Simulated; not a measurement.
Relaxation of a periodic cell of 17 atoms, Mg$_{8}$InO$_{8}$ (host MgO, host structure Fm-3m, interstitial In), to a largest force component of 0.03 eV/Å in at most 60 steps.

Theory: DFT PBE, scalar-relativistic, plane waves, PAW. Settings: PAW set soft_1, cutoff 420 eV, k mesh 3x3x3, gaussian smearing 0.05 eV, spin collinear.

```xyz
17
Lattice="0.0000 4.1674 4.1674 4.1674 0.0000 4.1674 4.1674 4.1674 0.0000" Properties=species:S:1:pos:R:3
Mg 0.000 0.000 0.000
O 2.084 2.084 2.084
Mg 2.084 2.084 0.000
O 4.167 4.167 2.084
Mg 2.084 0.000 2.084
O 4.167 2.084 4.167
Mg 4.167 2.084 2.084
O 6.251 4.167 4.167
Mg 0.000 2.084 2.084
O 2.084 4.167 4.167
Mg 2.084 4.167 2.084
O 4.167 6.251 4.167
Mg 2.084 2.084 4.167
O 4.167 4.167 6.251
Mg 4.167 4.167 4.167
O 6.251 6.251 6.251
In 7.288 7.262 7.326
```

Task: Where does it end, and by what steps?

Result: The forces met the threshold. The force dipped under the threshold on the way, but the program's further checks kept it going. Limits of this set-up: coarse k mesh, a small cell, in which the defect meets its images, a typed lattice constant that wasn't relaxed here. After 30 steps the energy has fallen by 20.942 eV; In17 moved furthest, 1.62 Å. The start is strongly strained (largest force component 13 eV/Å), so its close contacts needn't be bonds. Parted: O4–Mg5 (2.08 → 3.48 Å), Mg5–O8 (2.08 → 3.48 Å), Mg5–O16 (2.08 → 3.48 Å), O12–In17 (1.77 → 3.49 Å). Joined: O4–In17 (3.44 → 2.11 Å), Mg5–O12 (3.61 → 1.89 Å).

```
step  energy less start (eV)  largest force component (eV/Å)  accepted
   0                  0.0000                          13.280       yes
   2                -18.4600                           0.405       yes
   4                -18.5701                           0.104       yes
   6                -18.5723                           0.002       yes
   8                -18.5736                           0.029       yes
  10                -18.5781                           0.056       yes
  12                -18.6220                           0.193       yes
  14                -18.8236                           0.344       yes
  16                -18.9608                           0.439       yes
  18                -19.0047                           0.095       yes
  20                -18.9871                           1.462        no
  22                -19.2915                           0.439       yes
  24                -19.7399                           0.815       yes
  26                -20.4735                           0.706       yes
  28                -20.8959                           0.585       yes
  30                -20.9418                           0.014       yes
```

```xyz
17
Lattice="0.0000 4.1674 4.1674 4.1674 0.0000 4.1674 4.1674 4.1674 0.0000" Properties=species:S:1:pos:R:3
Mg 0.001 -0.119 0.124
O 2.130 2.162 2.162
Mg 1.904 2.096 -0.012
O 3.945 4.120 2.131
Mg 3.085 0.877 1.207
O 4.107 1.900 4.351
Mg 4.305 2.097 2.387
O 6.327 4.120 4.515
Mg 0.001 1.960 2.203
O 2.130 4.090 4.089
Mg 2.088 4.047 2.204
O 4.174 6.134 4.285
Mg 2.089 1.960 4.291
O 4.370 4.089 6.329
Mg 4.304 3.864 4.154
O 6.327 5.904 6.299
In 6.010 7.969 6.617
```

Whether the end is a true minimum wasn't checked by a vibrational analysis.

Run time: 14 min on 4 threads of Arm Neoverse V1 (shared host), peak memory 1.4 GiB.
